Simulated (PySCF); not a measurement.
# AlSiH3BrO (SMILES [SiH3][O][Al][Br]) at UB3LYP/3-21G

Aim: the vertical ionisation energy of AlSiH3BrO at UB3LYP/3-21G, from 2 runs. The job is set up through a Python script.

Program for the calculation: PySCF 2.14.0.

## 1. The molecule

AlSiH3BrO: 7 atoms, total charge 0, spin state doublet. SMILES: `[SiH3][O][Al][Br]`. The coordinates come from a PBE0-D4/def2-TZVP relaxation. This is one conformer, not always the lowest.

Bond lengths: Si1–O2 1.630 Å, O2–Al3 1.676 Å, Al3–Br4 2.275 Å, Si1–H5 1.486 Å, Si1–H6 1.486 Å, Si1–H7 1.486 Å. Angles: Si1–O2–Al3 175.4°, O2–Al3–Br4 119.4°, O2–Si1–H5 110.2°, O2–Si1–H6 109.6°, O2–Si1–H7 109.6°, H5–Si1–H6 109.1°, H5–Si1–H7 109.1°, H6–Si1–H7 109.1°.

## 2. The energy at UB3LYP/3-21G

Contents of run.py:

```python
# [SiH3][O][Al][Br]
from pyscf import gto, dft

system = gto.M(
    atom='''
Si   0.219700   1.113700   0.067200
O    0.164800  -0.487200   0.371500
Al   0.042800  -2.146700   0.568400
Br  -1.082100  -3.376100  -0.980800
H   -0.507900   1.422900  -1.191000
H   -0.410500   1.857400   1.188800
H    1.634400   1.548000  -0.069500
''',
    spin=1,
    verbose=4,
    max_memory=1860,
    basis='3-21g',
    charge=0,
)

mf = dft.UKS(system, xc='b3lyp')
mf.grids.level = 4
mf.conv_tol = 1e-10
mf.kernel()
if not mf.converged:
    mf = mf.newton().run(mf.mo_coeff, mf.mo_occ)

etot = mf.e_tot
print('E(%s) = %.9f' % ('B3LYP', etot))
```

Run with:

```sh
OMP_NUM_THREADS=1 python run.py
```

Standard output:

```text
PySCF version 2.14.0

[INPUT] num. atoms = 7
[INPUT] num. electrons = 73
[INPUT] charge = 0
[INPUT] spin (= nelec alpha-beta = 2S) = 1
[INPUT] symmetry False subgroup None
[INPUT] Mole.unit = angstrom
[INPUT] Symbol           X                Y                Z      unit          X                Y                Z       unit  Magmom
[INPUT]  1 Si     0.219700000000   1.113700000000   0.067200000000 AA    0.415172829567   2.104587984928   0.126989595571 Bohr   0.0
[INPUT]  2 O      0.164800000000  -0.487200000000   0.371500000000 AA    0.311426865328  -0.920674567888   0.702033255276 Bohr   0.0
[INPUT]  3 Al     0.042800000000  -2.146700000000   0.568400000000 AA    0.080880278131  -4.056675071604   1.074120329203 Bohr   0.0
[INPUT]  4 Br    -1.082100000000  -3.376100000000  -0.980800000000 AA   -2.044872639392  -6.379904369144  -1.853443382973 Bohr   0.0
[INPUT]  5 H     -0.507900000000   1.422900000000  -1.191000000000 AA   -0.959791898667   2.688891302644  -2.250663814357 Bohr   0.0
[INPUT]  6 H     -0.410500000000   1.857400000000   1.188800000000 AA   -0.775732574134   3.509977303767   2.246506416883 Bohr   0.0
[INPUT]  7 H      1.634400000000   1.548000000000  -0.069500000000 AA    3.088568377989   2.925296040827  -0.131335965657 Bohr   0.0

nuclear repulsion = 337.563641897257
number of shells = 35
number of NR pGTOs = 132
number of NR cGTOs = 63
basis = 3-21g
ecp = {}

******** <class 'pyscf.dft.uks.UKS'> ********
method = UKS
initial guess = minao
damping factor = 0
level_shift factor = 0
DIIS = <class 'pyscf.scf.diis.CDIIS'>
diis_start_cycle = 1
diis_space = 8
diis_damp = 0
SCF conv_tol = 1e-10
SCF conv_tol_grad = None
SCF max_cycles = 50
direct_scf = True
direct_scf_tol = 1e-13
number electrons alpha = 37  beta = 36
XC library pyscf.dft.libxc version 7.0.0
    S. Lehtola, C. Steigemann, M. J.T. Oliveira, and M. A.L. Marques.,  SoftwareX 7, 1–5 (2018)
XC functionals = b3lyp
    P. J. Stephens, F. J. Devlin, C. F. Chabalowski, and M. J. Frisch.,  J. Phys. Chem. 98, 11623 (1994)
radial grids:
    Treutler-Ahlrichs [JCP 102, 346 (1995); DOI:10.1063/1.469408] (M4) radial grids

becke partition: Becke, JCP 88, 2547 (1988); DOI:10.1063/1.454033
pruning grids: <function nwchem_prune>
grids dens level: 4
symmetrized grids: False
atomic radii adjust function: <function treutler_atomic_radii_adjust>
small_rho_cutoff = 0
Set gradient conv threshold to 1e-05
tot grids = 163184
init E= -3164.74532045849
[... the frontier-level lines of each cycle are left out ...]


cycle= 1 E= -3167.42345746366  delta_E= -2.68  |g|= 0.627  |ddm|=  1.8
cycle= 2 E= -3166.44873147921  delta_E= 0.975  |g|= 1.57  |ddm|= 1.72
cycle= 3 E= -3167.56541208521  delta_E= -1.12  |g|= 0.174  |ddm|= 1.39
cycle= 4 E= -3167.58276059786  delta_E= -0.0173  |g|= 0.0844  |ddm|= 0.383
cycle= 5 E= -3167.58818727632  delta_E= -0.00543  |g|= 0.011  |ddm|= 0.142
cycle= 6 E= -3167.58828395156  delta_E= -9.67e-05  |g|= 0.00247  |ddm|= 0.0179
cycle= 7 E= -3167.58828918024  delta_E= -5.23e-06  |g|= 0.000413  |ddm|= 0.00495
cycle= 8 E= -3167.58828942589  delta_E= -2.46e-07  |g|= 0.000108  |ddm|= 0.00151
cycle= 9 E= -3167.58828943774  delta_E= -1.18e-08  |g|= 2.2e-05  |ddm|= 0.000284
cycle= 10 E= -3167.58828943843  delta_E= -6.87e-10  |g|= 4.8e-06  |ddm|= 7.1e-05
cycle= 11 E= -3167.58828943847  delta_E= -4.23e-11  |g|= 1.1e-06  |ddm|= 1.55e-05
Extra cycle  E= -3167.58828943848  delta_E= -5e-12  |g|= 1.06e-06  |ddm|= 3.65e-06
converged SCF energy = -3167.58828943848  <S^2> = 0.75163409  2S+1 = 2.0016334
E(B3LYP) = -3167.588289438
```

It took 18 s on 1 thread of Arm Neoverse V1, shared host; peak memory 0.37 GiB.

## 3. The singlet cation at the same level

Contents of geometry.xyz:

```xyz
7

Si     0.219700     1.113700     0.067200
O      0.164800    -0.487200     0.371500
Al     0.042800    -2.146700     0.568400
Br    -1.082100    -3.376100    -0.980800
H     -0.507900     1.422900    -1.191000
H     -0.410500     1.857400     1.188800
H      1.634400     1.548000    -0.069500
```

Contents of calc.py:

```python
from pyscf import gto, dft

mol = gto.Mole()
mol.atom = 'geometry.xyz'
mol.verbose = 3
mol.basis = '3-21g'
mol.charge = 1
mol.max_memory = 1860
mol.spin = 0
mol.build()

calc0 = dft.RKS(mol)
calc0.xc = 'b3lyp'
calc0.conv_tol = 1e-10
calc0.grids.level = 4
calc0.kernel()
if not calc0.converged:
    calc0 = calc0.newton().run(calc0.mo_coeff, calc0.mo_occ)

energy = calc0.e_tot
print('E(%s) = %.9f' % ('B3LYP', energy))
```

Run with:

```sh
OMP_NUM_THREADS=1 python calc.py
```

Standard output:

```text
converged SCF energy = -3167.288009321
E(B3LYP) = -3167.288009321
```

Run time: 10 s. Hardware: 1 thread of Arm Neoverse V1, shared host; peak memory 0.35 GiB.

## 4. Summary of results

Level: UB3LYP/3-21G.

```
                                             quantity           value
                      doublet AlSiH3BrO: total energy  -3167.58829 Eh
                     doublet AlSiH3BrO: dipole moment          1.83 D
doublet AlSiH3BrO: HOMO energy (highest over α and β)        -5.86 eV
 doublet AlSiH3BrO: LUMO energy (lowest over α and β)        -3.39 eV
                              doublet AlSiH3BrO: ⟨S²⟩           0.752
                         singlet cation: total energy  -3167.28801 Eh
                          singlet cation: HOMO energy       -12.97 eV
                          singlet cation: LUMO energy       -10.39 eV
                        singlet cation: HOMO–LUMO gap         2.57 eV
   vertical ionisation energy (to the singlet cation)        8.171 eV
```

The vertical ionisation energy comes to 8.17 eV (788 kJ/mol). Only the singlet of the ionised species was computed; a triplet could lie lower. Mulliken charges (doublet AlSiH3BrO) run from -0.85 on O2 to +0.89 on Si1; they depend strongly on the basis. Mulliken charges (singlet cation) run from -0.80 on O2 to +1.22 on Al3; they depend strongly on the basis.
